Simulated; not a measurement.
# Cu3Pt: response to strain, part 2 of 2

Cu3Pt is deformed so: equal xy, yz and zx engineering shear strains of -2 %. What stress and forces result, by LAPW, PAW and all-electron datasets made for the crystal?

DFT LDA; a database cell (COD). «Crystal datasets» are all-electron PAW datasets made for this crystal. Earlier steps stand in the parts before.

### Step 5. Datasets made for this crystal

input.yaml reads:

```yaml
crystal:
  lattice:
    - [3.71, -0.0371, -0.0371]
    - [-0.0371, 3.71, -0.0371]
    - [-0.0371, -0.0371, 3.71]
  atoms:
    - { symbol: Cu, position: [0.0, 0.5, 0.5] }
    - { symbol: Cu, position: [0.5, 0.0, 0.5] }
    - { symbol: Cu, position: [0.5, 0.5, 0.0] }
    - { symbol: Pt, position: [0.0, 0.0, 0.0] }
kpoints:
  mp_grid: { grid: [9, 9, 9] }
scf:
  occupations: { method: fermi_dirac, width: 0.05 }
hamiltonian:
  xc: lda
  pseudopotentials: { kind: all_electron, datasets: crystal }
output:
  forces: true
  stress: true
  eigenvalues: true
  efg: { contact_densities: true }
```

Command:

```bash
$ dft run input.yaml --threads 1 --pin off --max-ram 4096MiB --backend cpu --events-out ev --progress --plain --runs-dir out
```

What it wrote:

```text
hamiltonian.pseudopotentials.datasets: crystal makes datasets for this crystal and solves the spheres of its atoms anew in each pass: cutoff 300.0 eV, the density's 1200.0 eV; for an error of 0.50 meV an atom under PBE, 2.0 meV for the cell; an energy difference from a run of another recipe may be off by several times the error for the cell, under r2SCAN by more, where some 0.1 meV an atom stays at smaller errors; Cu in spheres of 1.275 Å, 11 of its electrons in bands, 8 on its site; Pt in spheres of 1.318 Å, 10 of its electrons in bands, 8 on its site; only band paths and densities of states list, in semicore columns, the levels of the semicore shells that are solved separately: 3s of Cu, 3p of Cu, 5s of Pt, 5p of Pt
Pt: output.efg is read without spin–orbit coupling, which moves field gradients at and beside such atoms by some per cent and up to a factor of two; PAW files take it under magnetization.noncollinear and magnetization.spin_orbit
Engine: dft
Pseudopotentials: kind: all_electron
Pseudopotential: Cu, paw, valence charge 19, recommended cutoff 300 eV (normal), Koelling and Harmon's equation, gaussian nucleus
Pseudopotential: Pt, paw, valence charge 18, recommended cutoff 300 eV (normal), Koelling and Harmon's equation, gaussian nucleus
Functional definition: SPW92
  exchange = slater_x
  correlation = pw_c
Crystal: 4 atoms, lattice volume = 51.049 Å³
Basis set: ecut = 300 eV, 611 PW (Γ)
Bands: 26, of which v1, the nominal top of the filled ones, is band 22 counted from 1 (21 counted from 0)
Symmetry: 12 space group operations
Space group: R-3m (ITA 166), of the structure as read, at distance tolerance 3.7e-5 Å
k-points: 85 of 729
Non-local potential: Cu, projectors of the file, l = 0: 1, l = 1: 1, l = 2: 2
Non-local potential: Pt, projectors of the file, l = 0: 1, l = 1: 1, l = 2: 2
PAW form: soft (Blöchl's): semilocal exchange-correlation on the pseudo side does not see the compensation charge
PAW one-centre angular grid: Cu, 590 points (default); XC on its mesh's 1901 points in the sphere
PAW one-centre angular grid: Pt, 590 points (default); XC on its mesh's 1801 points in the sphere
Initial density: superposition of atomic densities (neutral atoms: chi_scale 0, normalization atom)
Initial wavefunctions: pseudopotential atomic-orbital guess
Functional: x = slater, c = lda
iter 1 solved again at ethr=3.48e-2 eV; its pass at ethr=1.00e-1 eV (dr2=1.50e1 eV) is discarded
SCF iter   1: F=—  HF=-635578.522913 eV  |F-HF|=—  |Δ(HF+E_count)|=         —  Δρ=1.89e-1  dr2=1.52e1  ethr=3.48e-2  ⟨swp⟩=2.0  Hψ=11317  notcnv=0
preconditioner: auto → Kerker (q_TF=auto, 2.651 Å⁻¹)  [metal: Δε(μ)=0.017 eV  Ē_g=6.575 eV  σ=0.050 eV  W_gap=0.08  n_scr=18 (ndim 8)  ℏωp=34.1 eV  f_vac=0.000  D(μ)=3.91/eV (n_scr^D=32)]
SCF iter   2: F=—  HF=-635578.535404 eV  |F-HF|=—  |Δ(HF+E_count)|=   1.25e-2  Δρ=1.12e-1  dr2=8.54e0  ethr=3.48e-2  ⟨swp⟩=3.1  Hψ=6191  notcnv=0
SCF iter   3: F=—  HF=-635575.063850 eV  |F-HF|=—  |Δ(HF+E_count)|=    3.47e0  Δρ=5.64e-2  dr2=1.42e0  ethr=1.99e-2  ⟨swp⟩=3.0  Hψ=5635  notcnv=0  defer=1
SCF iter   4: F=—  HF=-635574.588658 eV  |F-HF|=—  |Δ(HF+E_count)|=   4.75e-1  Δρ=1.66e-2  dr2=1.90e-1  ethr=3.30e-3  ⟨swp⟩=2.6  Hψ=4478  notcnv=0
iter 5 solved again at ethr=1.10e-5 eV; its pass at ethr=4.42e-4 eV (dr2=4.74e-3 eV) is discarded
SCF iter   5: F=—  HF=-635574.631207 eV  |F-HF|=—  |Δ(HF+E_count)|=   4.25e-2  Δρ=3.19e-3  dr2=4.82e-3  ethr=1.10e-5  ⟨swp⟩=2.3  Hψ=9756  notcnv=0
SCF iter   6: F=—  HF=-635574.644189 eV  |F-HF|=—  |Δ(HF+E_count)|=   1.30e-2  Δρ=7.65e-3  dr2=2.75e-2  ethr=1.10e-5  ⟨swp⟩=4.0  Hψ=6433  notcnv=0  recentre
SCF iter   7: F=—  HF=-635574.641004 eV  |F-HF|=—  |Δ(HF+E_count)|=   3.19e-3  Δρ=1.94e-3  dr2=1.88e-3  ethr=1.10e-5  ⟨swp⟩=3.0  Hψ=5916  notcnv=0
SCF iter   8: F=—  HF=-635574.646065 eV  |F-HF|=—  |Δ(HF+E_count)|=   5.06e-3  Δρ=3.67e-4  dr2=3.82e-5  ethr=4.38e-6  ⟨swp⟩=3.0  Hψ=4503  notcnv=0
SCF iter   9: F=—  HF=-635574.646125 eV  |F-HF|=—  |Δ(HF+E_count)|=   6.04e-5  Δρ=1.66e-4  dr2=1.96e-5  ethr=8.88e-8  ⟨swp⟩=3.0  Hψ=5842  notcnv=0
SCF iter  10: F=—  HF=-635574.646120 eV  |F-HF|=—  |Δ(HF+E_count)|=   5.19e-6  Δρ=5.05e-5  dr2=1.98e-6  ethr=4.55e-8  ⟨swp⟩=2.7  Hψ=4152  notcnv=0
SCF iter  11: F=—  HF=-635574.646120 eV  |F-HF|=—  |Δ(HF+E_count)|=   3.15e-7  Δρ=1.83e-5  dr2=1.64e-7  ethr=4.60e-9  ⟨swp⟩=3.0  Hψ=4388  notcnv=0
SCF iter  12: F=-635574.646120 eV  HF=-635574.646120 eV  |F-HF|=1.16e-10  |Δ(HF+E_count)|=   6.10e-8  Δρ=1.41e-6  dr2=1.07e-9  ethr=3.81e-10  ⟨swp⟩=3.0  Hψ=5072  notcnv=0
SCF 1 converged in 12 iterations: F = -635574.646129 eV  dr2 = 1.07e-9
  Residual-converged pass: ⟨swp⟩=3.1  Hψ=4854  notcnv=0  max |occ|·‖R‖ = 6.7e-6 eV (tolerance 6.7e-6 eV)  dr2=1.06e-9  dr2_onsite=8.11e-10  max |Δocc| = 5.3e-11
SCF converged after 12 iterations
Free energy (F): -635574.646129 eV
Harris-Foulkes:  -635574.646129 eV  (|F-HF|=1.16e-10)
Internal energy: -635574.632330 eV  (E = F + TS)
E sigma→0 (E₀):  -635574.639229 eV
Entropy (-TS):   -0.013800 eV (-3.450 meV/atom)
Past the cutoff: the bands carry plane waves up to 1.75 times it, of which those up to 1.5 times it add -0.000532 eV an atom, each by itself; the spheres take 0.000375 eV an atom off the energy for waves past 1.75 times it
By the cutoff:   a pressure is off by up to 0.010 GPa (1.2 times the spheres' own share and the shells' term, over an atom's volume, and 0.004 GPa: a bound that held against runs at twice the plane waves)
Past the cutoffs: a stress includes 0.0019 GPa for waves and charges beyond them, in addition to the slope of what the spheres take
In the spheres:  the bands' charges fall short by 4.7e-7 e at most (sound up to 1e-3), those of shells solved beside the bands by 6.5e-7 e (sound up to 5e-4)
Fermi energy:    19.245008 eV
--- Per-component energies (eV) ---
  The terms above E_closure are by the made datasets' own strengths, without shells solved beside the bands.
--- Forces (eV/Å), atoms counted from 1 ---
  atom   1  Cu     0.00000000    -0.00000000     0.00000000
  atom   2  Cu     0.00000000    -0.00000000     0.00000000
  atom   3  Cu     0.00000000    -0.00000000     0.00000000
  atom   4  Pt    -0.00000000     0.00000000    -0.00000000
  max |Σ_I F_I| component: 6.42e-29 eV/Å
--- Stress (GPa, compression-positive) ---
      -11.914151       1.393734       1.393734
        1.393734     -11.914151       1.393734
        1.393734       1.393734     -11.914151
  P = ⅓ Tr σ = -11.9142 GPa (-119.142 kbar)
  It holds what live shells' own plane waves past their cutoff add
--- PAW observables at the nuclei: V_zz in 10²¹ V/m², potentials from the cell's mean, atoms counted from 1 ---
  atom   1  Cu V_zz =    +2.541750   η = 0.1790   by run symmetry: allowed
            electrostatic potential = -3761.699140 V   contact ρ = 146846.526619 e/Å³
  atom   2  Cu V_zz =    +2.541750   η = 0.1790   by run symmetry: allowed
            electrostatic potential = -3761.699140 V   contact ρ = 146846.526618 e/Å³
  atom   3  Cu V_zz =    +2.541750   η = 0.1790   by run symmetry: allowed
            electrostatic potential = -3761.699140 V   contact ρ = 146846.526620 e/Å³
  atom   4  Pt V_zz =    -0.421400   η = 0.0000   by run symmetry: allowed
            electrostatic potential = -16114.103494 V   contact ρ = 12031238.729317 e/Å³
--- Band table (eV; the first three rows and the last of 85) ---
  k-point 0: bands = ["10.0018", "13.8222", "13.8222", "14.6585", "14.6760", "14.6760", "14.8969", "16.4948", "16.4948", "16.6780", "17.4705", "17.4705", "17.9200", "18.0517", "18.0517", "18.0677", "18.5977", "18.5977", "19.1292", "19.1595", "19.1595", "21.0808", "21.0808", "21.1388", "26.3861"]
  k-point 1: bands = ["10.1564", "13.8907", "13.8961", "14.7081", "14.7235", "14.7310", "14.9379", "16.4690", "16.5349", "16.6916", "17.4281", "17.4839", "17.8703", "17.8926", "17.9098", "18.0571", "18.4965", "18.5419", "18.7968", "18.8072", "19.1435", "20.3734", "21.6312", "21.6649", "26.7375"]
  k-point 2: bands = ["10.6091", "14.0197", "14.0985", "14.8390", "14.8753", "14.8954", "15.0656", "16.3535", "16.6543", "16.7791", "17.3086", "17.4184", "17.4215", "17.5184", "17.7634", "18.0564", "18.1487", "18.2854", "18.3131", "18.4199", "19.0735", "19.1318", "22.7447", "22.7776", "27.0544"]
  k-point 84: bands = ["13.6774", "13.7434", "13.7844", "14.4180", "16.2055", "16.2158", "16.4426", "16.5119", "16.5250", "16.6702", "16.6813", "16.7013", "17.6352", "17.6517", "17.7612", "17.9457", "18.2312", "18.2763", "18.4120", "18.4987", "18.5410", "19.2754", "19.4473", "19.6222", "23.2683"]
```

Wall time 34 s (1 thread of Arm Neoverse V2, shared host); peak memory 0.91 GiB.

This run gives: pressure -11.91 GPa; no gap; Vzz Cu1 2.54 (η = 0.18), Pt4 -0.42 (η = 0.00) (10²¹ V/m²).

### Step 6. Side by side

Stress (GPa, compression positive):

```
          method      xx      yy      zz    yz    xz    xy
            LAPW  -11.91  -11.91  -11.91  1.39  1.39  1.39
             PAW  -11.89  -11.89  -11.89  1.40  1.40  1.40
crystal datasets  -11.91  -11.91  -11.91  1.39  1.39  1.39
```

| method | pressure (GPa) | Vzz Cu1 (10²¹ V/m²) | Vzz Pt4 (10²¹ V/m²) | SCF cycles, by the record's count |
| --- | --- | --- | --- | --- |
| LAPW | -11.91 | – | – | 11 |
| PAW | -11.89 | 2.53 | -0.41 | 7 |
| crystal datasets | -11.91 | 2.54 | -0.42 | 12 |

### Step 7. Results

This closing draws on all 2 parts.

| quantity | value |
| --- | --- |
| pressure | LAPW -11.91, PAW -11.89, crystal datasets -11.91 GPa |
| largest shear or deviatoric stress (LAPW) | 1.39 GPa |

In words: The largest part of the stress beyond the pressure is 1.39 GPa in size; the atoms are carried along and not relaxed. No run of the undeformed cell stands beside it, so pressure and stress hold what the given cell had before the change, as far as its symmetry allows. PAW: stress within 0.02 GPa of LAPW. Crystal datasets: stress within 0.01 GPa of LAPW. Spin-orbit coupling is left out, though the cell holds Pt; in elements this heavy it can shift bands and gaps by tenths of an eV.
